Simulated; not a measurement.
# CH₅AlGeOS: one molecule under many settings

Aim: run CH₅AlGeOS under a spread of inputs, and see what each costs and gives.

Program: an electronic-structure code, Gaussian basis. Level of theory: the settings change from run to run. These are calculated values, not measurements.

## (1) The geometry

The structure was relaxed beforehand with PBE0-D4 in a triple-zeta def2 set.

10 atoms, charge 0, spin multiplicity 1.

Atoms are counted from 1 here; the program's logs count them from 0.

Bond lengths: O1–Ge2 1.784 Å, O1–H6 0.960 Å, Ge2–Al3 2.416 Å, Ge2–S5 2.352 Å, Ge2–H7 1.538 Å, Al3–C4 1.950 Å, Al3–S5 2.425 Å, Al3–H8 1.578 Å, C4–S5 1.848 Å, C4–H9 1.086 Å, C4–H10 1.090 Å. Angles: Ge2–O1–H6 111.9°, O1–Ge2–Al3 126.3°, O1–Ge2–S5 110.2°, O1–Ge2–H7 102.3°, Al3–Ge2–S5 61.1°, Al3–Ge2–H7 131.5°, S5–Ge2–H7 104.7°, Ge2–Al3–C4 87.7°, Ge2–Al3–S5 58.1°, Ge2–Al3–H8 135.2°, C4–Al3–S5 48.5°, C4–Al3–H8 132.6°, S5–Al3–H8 129.7°, Al3–C4–S5 79.3°, Al3–C4–H9 125.2°, Al3–C4–H10 116.4°, S5–C4–H9 111.6°, S5–C4–H10 108.1° and more.

Coordinates:

```xyz
10
CH5AlGeOS
O    -0.80796    2.23169    0.74518
Ge    0.37864    0.94249    1.08008
Al    0.11722   -1.40589    0.57674
C    -0.25929   -0.88837   -1.26572
S     1.26182    0.10789   -0.93323
H    -1.65625    1.87603    0.47069
H     1.53808    1.72403    1.72025
H     0.61922   -2.75352    1.22654
H    -1.08709   -0.26081   -1.58409
H    -0.02139   -1.62465   -2.03334
```

## (2) revPBE/cc-pVDZ

Options: D4 dispersion, the search for lower states set to full.

in.yaml reads:

```yaml
crystal:
  periodic: [false, false, false]
  atoms:
    - {symbol: O, position_ang: [-0.807958, 2.231694, 0.745181]}
    - {symbol: Ge, position_ang: [0.378642, 0.942492, 1.080077]}
    - {symbol: Al, position_ang: [0.117217, -1.405886, 0.576737]}
    - {symbol: C, position_ang: [-0.259286, -0.888373, -1.265716]}
    - {symbol: S, position_ang: [1.261820, 0.107893, -0.933233]}
    - {symbol: H, position_ang: [-1.656254, 1.876031, 0.470688]}
    - {symbol: H, position_ang: [1.538083, 1.724030, 1.720250]}
    - {symbol: H, position_ang: [0.619218, -2.753517, 1.226543]}
    - {symbol: H, position_ang: [-1.087095, -0.260813, -1.584089]}
    - {symbol: H, position_ang: [-0.021386, -1.624652, -2.033339]}
basis:
  gaussian: {orbitals: cc-pVDZ}
hamiltonian: {xc: {name: revPBE}, dispersion: d4}
scf: {lower_state_search: full}
output: {forces: true}
```

Command:

```bash
$ dft run in.yaml --threads 4 --pin off --events-out ev --progress --plain --max-ram 10444MiB
```

Output (excerpt; [...] marks lines left out):

```text
Functional definition: revPBE
  name "revPBE"
  cite "Zhang & Yang, Phys. Rev. Lett. 80, 890 (1998) doi:10.1103/PhysRevLett.80.890"
  cite "Perdew, Burke & Ernzerhof, Phys. Rev. Lett. 77, 3865 (1996) doi:10.1103/PhysRevLett.77.3865"
[...]
1484 factors; their error is unknown
[...]
mean field -77107.44075640 eV, -2833.6461824972 hartree, gradient 7.3e-5 eV, S^2 0.000000; 1 other end points of the search recorded, 0 dependent functions left out
[...]
reference -77107.44080966 eV, -2833.6461844544 hartree; 40, 40 occupied and 76, 76 virtual orbitals, 1484 factors
Total energy: -77108.17342455 eV, -2833.6731075550 hartree
Atom 0 at    -0.807958     2.231694     0.745181 Å, force     0.108575     1.206414     0.068867 eV/Å
Atom 1 at     0.378642     0.942492     1.080077 Å, force     0.207039    -0.615541     0.573229 eV/Å
Atom 2 at     0.117217    -1.405886     0.576737 Å, force    -0.267913    -0.347904     0.566465 eV/Å
Atom 3 at    -0.259286    -0.888373    -1.265716 Å, force    -0.212389    -0.109805     0.016585 eV/Å
Atom 4 at     1.261820     0.107893    -0.933233 Å, force     0.895996     0.349534    -0.577782 eV/Å
Atom 5 at    -1.656254     1.876031     0.470688 Å, force    -0.741982    -0.398801    -0.245113 eV/Å
Atom 6 at     1.538083     1.724030     1.720250 Å, force     0.231008     0.198679     0.086158 eV/Å
Atom 7 at     0.619218    -2.753517     1.226543 Å, force     0.128978    -0.235919     0.096401 eV/Å
Atom 8 at    -1.087095    -0.260813    -1.584089 Å, force    -0.486794     0.363851    -0.164631 eV/Å
Atom 9 at    -0.021386    -1.624652    -2.033339 Å, force     0.137482    -0.410508    -0.420179 eV/Å
Dipole moment:    -0.354218    -0.220823     0.025516 e Å
```

Wall time 3.4 s (4 threads of AMD EPYC 7R43, shared host).

Largest force 1.213 eV/Å, dipole 2.01 D.

## (3) r2SCANh/def2-TZVPP

Set apart from the defaults: multiplicity 3, restricted open-shell orbitals, a grid of angular degree 11, D4 dispersion, high accuracy.

Edit in.yaml of step 2 so:

```diff
@@ -14,5 +14,6 @@
 basis:
-  gaussian: {orbitals: cc-pVDZ}
-hamiltonian: {xc: {name: revPBE}, dispersion: d4}
-scf: {lower_state_search: full}
+  gaussian: {orbitals: def2-TZVPP, final_grid: {core_spheres: 5, valence_spheres: 4, degree: 11}}
+magnetization: {spin_polarized: false, initial_magnetization: 2}
+hamiltonian: {xc: {name: r2SCANh}, dispersion: d4}
+accuracy: high
 output: {forces: true}
```

Launched as before.

Output (excerpt; [...] marks lines left out):

```text
Functional definition: r2SCANh
  name "r2SCANh"
  cite "Bursch, Neugebauer, Ehlert & Grimme, J. Chem. Phys. 156, 134105 (2022) doi:10.1063/5.0086040"
  cite "Furness, Kaplan, Ning, Perdew & Sun, J. Phys. Chem. Lett. 11, 8208 (2020) doi:10.1021/acs.jpclett.0c02405"
  cite "Furness, Kaplan, Ning, Perdew & Sun, J. Phys. Chem. Lett. 11, 9248 (2020) doi:10.1021/acs.jpclett.0c03077"
  parent r2scan
[...]
4514 factors; integrals over basis functions are off by at most 5.2e-8 eV
[...]
mean field -77111.55794213 eV, -2833.7974862819 hartree, gradient 5.9e-8 eV, S^2 2.000000; 9 other end points of the search recorded, 0 dependent functions left out
[...]
reference -77111.55794617 eV, -2833.7974864303 hartree; 41, 39 occupied and 223, 225 virtual orbitals, 4514 factors
Total energy: -77111.62933527 eV, -2833.8001099317 hartree
Atom 0 at    -0.807958     2.231694     0.745181 Å, force     0.108194    -0.464613     0.299657 eV/Å
Atom 1 at     0.378642     0.942492     1.080077 Å, force     1.288389     1.160349     0.480390 eV/Å
Atom 2 at     0.117217    -1.405886     0.576737 Å, force    -1.866652    -1.392891     0.915946 eV/Å
Atom 3 at    -0.259286    -0.888373    -1.265716 Å, force     1.284383    -0.082282    -1.489465 eV/Å
Atom 4 at     1.261820     0.107893    -0.933233 Å, force    -0.819982     0.320969    -0.318388 eV/Å
Atom 5 at    -1.656254     1.876031     0.470688 Å, force    -0.148586    -0.089787    -0.078434 eV/Å
Atom 6 at     1.538083     1.724030     1.720250 Å, force    -0.022783     0.352350    -0.144521 eV/Å
Atom 7 at     0.619218    -2.753517     1.226543 Å, force     0.150375     0.203378     0.008296 eV/Å
Atom 8 at    -1.087095    -0.260813    -1.584089 Å, force    -0.059609    -0.093182     0.382717 eV/Å
Atom 9 at    -0.021386    -1.624652    -2.033339 Å, force     0.086270     0.085709    -0.056196 eV/Å
Dipole moment:    -0.019824     0.107377    -0.291610 e Å
```

Wall time 2 min (4 threads of AMD EPYC 7R43, shared host); peak memory 2.4 GiB.

Largest force 2.503 eV/Å, dipole 1.50 D.

## (4) wB97/ANO-RCC-VTZP

Options: atoms shaken by 0.03 Å, high accuracy.

in.yaml reads:

```yaml
crystal:
  periodic: [false, false, false]
  atoms:
    - {symbol: O, position_ang: [-0.754289, 2.210780, 0.785831]}
    - {symbol: Ge, position_ang: [0.362128, 0.923139, 1.080181]}
    - {symbol: Al, position_ang: [0.135777, -1.402892, 0.602732]}
    - {symbol: C, position_ang: [-0.299283, -0.883666, -1.235261]}
    - {symbol: S, position_ang: [1.235853, 0.131152, -0.932105]}
    - {symbol: H, position_ang: [-1.644014, 1.848139, 0.444722]}
    - {symbol: H, position_ang: [1.508453, 1.743462, 1.708898]}
    - {symbol: H, position_ang: [0.619145, -2.781251, 1.219882]}
    - {symbol: H, position_ang: [-1.088295, -0.256335, -1.626999]}
    - {symbol: H, position_ang: [0.024987, -1.647044, -2.007176]}
basis:
  gaussian: {orbitals: ANO-RCC-VTZP}
hamiltonian: {xc: {name: wB97}}
accuracy: high
output: {forces: true}
```

The command is unchanged.

Output (excerpt; [...] marks lines left out):

```text
Functional definition: wB97
  name "wB97"
  cite "Chai & Head-Gordon, J. Chem. Phys. 128, 084106 (2008) doi:10.1063/1.2834918"
  cite "Becke, J. Chem. Phys. 107, 8554 (1997) doi:10.1063/1.475007"
[...]
  # The coefficients of nought are those of the uniform gas.
[...]
      + integral(e_c_pw_opposite_spin*poly(b97_u_opposite, 1, cos1, cos2, cos3, cos4))
4591 factors; integrals over basis functions are off by at most 4.2e-9 eV
1038 factors; integrals over basis functions are off by at most 1.4e-9 eV
[...]
mean field -77760.99883079 eV, -2857.6639987333 hartree, gradient 5.7e-8 eV, S^2 0.000000; 0 other end points of the search recorded, 0 dependent functions left out
[...]
reference -77760.99882853 eV, -2857.6639986502 hartree; 40, 40 occupied and 201, 201 virtual orbitals, 4591 factors
Total energy: -77760.99882853 eV, -2857.6639986502 hartree
Relativity: scalar
Atom 0 at    -0.754289     2.210780     0.785831 Å, force    -3.538579    -0.070968    -1.233075 eV/Å
Atom 1 at     0.362128     0.923139     1.080181 Å, force     1.607552    -0.548061     0.514221 eV/Å
Atom 2 at     0.135777    -1.402892     0.602732 Å, force     0.014295    -0.002519    -0.383331 eV/Å
Atom 3 at    -0.299283    -0.883666    -1.235261 Å, force     1.121606    -0.895681    -0.734954 eV/Å
Atom 4 at     1.235853     0.131152    -0.932105 Å, force    -0.325864    -0.242193     0.258109 eV/Å
Atom 5 at    -1.644014     1.848139     0.444722 Å, force     2.220470     1.098514     0.866016 eV/Å
Atom 6 at     1.508453     1.743462     1.708898 Å, force    -0.191355    -0.359950    -0.067526 eV/Å
Atom 7 at     0.619145    -2.781251     1.219882 Å, force    -0.076417     0.236670    -0.058192 eV/Å
Atom 8 at    -1.088295    -0.256335    -1.626999 Å, force    -0.218770    -0.013176     0.023760 eV/Å
Atom 9 at     0.024987    -1.647044    -2.007176 Å, force    -0.612937     0.797364     0.814972 eV/Å
Dipole moment:    -0.380029    -0.370778     0.101986 e Å
```

Wall time 8.2 min (4 threads of AMD EPYC 7R43, shared host); peak memory 2.7 GiB.

Largest force 3.748 eV/Å, dipole 2.60 D.

## (5) B2GP-PLYP/def2-mTZVP

Set apart from the defaults: unrestricted orbitals, finite nuclei.

in.yaml reads:

```yaml
crystal:
  periodic: [false, false, false]
  atoms:
    - {symbol: O, position_ang: [-0.807958, 2.231694, 0.745181]}
    - {symbol: Ge, position_ang: [0.378642, 0.942492, 1.080077]}
    - {symbol: Al, position_ang: [0.117217, -1.405886, 0.576737]}
    - {symbol: C, position_ang: [-0.259286, -0.888373, -1.265716]}
    - {symbol: S, position_ang: [1.261820, 0.107893, -0.933233]}
    - {symbol: H, position_ang: [-1.656254, 1.876031, 0.470688]}
    - {symbol: H, position_ang: [1.538083, 1.724030, 1.720250]}
    - {symbol: H, position_ang: [0.619218, -2.753517, 1.226543]}
    - {symbol: H, position_ang: [-1.087095, -0.260813, -1.584089]}
    - {symbol: H, position_ang: [-0.021386, -1.624652, -2.033339]}
basis:
  gaussian: {orbitals: def2-mTZVP, nuclear_model: gaussian}
magnetization: {spin_polarized: true, initial_magnetization: 0}
hamiltonian: {xc: {name: B2GP-PLYP}}
output: {forces: true}
```

Same command.

Output (excerpt; [...] marks lines left out):

```text
Functional definition: B2GP-PLYP
  name "B2GP-PLYP"
  cite "Karton, Tarnopolsky, Lamère, Schatz & Martin, J. Phys. Chem. A 112, 12868 (2008) doi:10.1021/jp801805p"
  cite "Becke, Phys. Rev. A 38, 3098 (1988) doi:10.1103/PhysRevA.38.3098"
  cite "Lee, Yang & Parr, Phys. Rev. B 37, 785 (1988) doi:10.1103/PhysRevB.37.785"
[...]
1290 factors; integrals over basis functions are off by at most 1.1e-3 eV
[...]
mean field -77081.89599435 eV, -2832.7074298065 hartree, gradient 6.6e-6 eV, S^2 0.000000; 0 other end points of the search recorded, 0 dependent functions left out
21 core orbitals not correlated: weight in the atoms' cores, before any rotation towards them, 1.000 or more for the frozen orbitals, at most 0.000 for the correlated occupied ones
reference -77081.89613004 eV, -2832.7074347931 hartree; 19, 19 occupied and 98, 98 virtual orbitals, 1290 factors
[...]
Atom 0 at    -0.807958     2.231694     0.745181 Å, force     0.109335     0.201806     0.047599 eV/Å
Atom 1 at     0.378642     0.942492     1.080077 Å, force     0.169386    -0.069332     0.138074 eV/Å
Atom 2 at     0.117217    -1.405886     0.576737 Å, force    -0.100965    -0.201209     0.117434 eV/Å
Atom 3 at    -0.259286    -0.888373    -1.265716 Å, force    -0.349302    -0.215275    -0.167943 eV/Å
Atom 4 at     1.261820     0.107893    -0.933233 Å, force     0.498621     0.303305    -0.125598 eV/Å
Atom 5 at    -1.656254     1.876031     0.470688 Å, force    -0.285439    -0.042245    -0.072918 eV/Å
Atom 6 at     1.538083     1.724030     1.720250 Å, force    -0.052933    -0.036669    -0.029783 eV/Å
Atom 7 at     0.619218    -2.753517     1.226543 Å, force    -0.009692     0.071097    -0.021434 eV/Å
Atom 8 at    -1.087095    -0.260813    -1.584089 Å, force     0.099437    -0.119798     0.022718 eV/Å
Atom 9 at    -0.021386    -1.624652    -2.033339 Å, force    -0.078449     0.108322     0.091851 eV/Å
Dipole moment:    -0.358763    -0.357242     0.108494 e Å
```

Run time: 24 s. Hardware: 4 threads of AMD EPYC 7R43, shared host; peak memory 0.86 GiB.

Largest force 0.597 eV/Å, dipole 2.49 D, ⟨S²⟩ 0.000.

(Continued in part 2 of 2.)
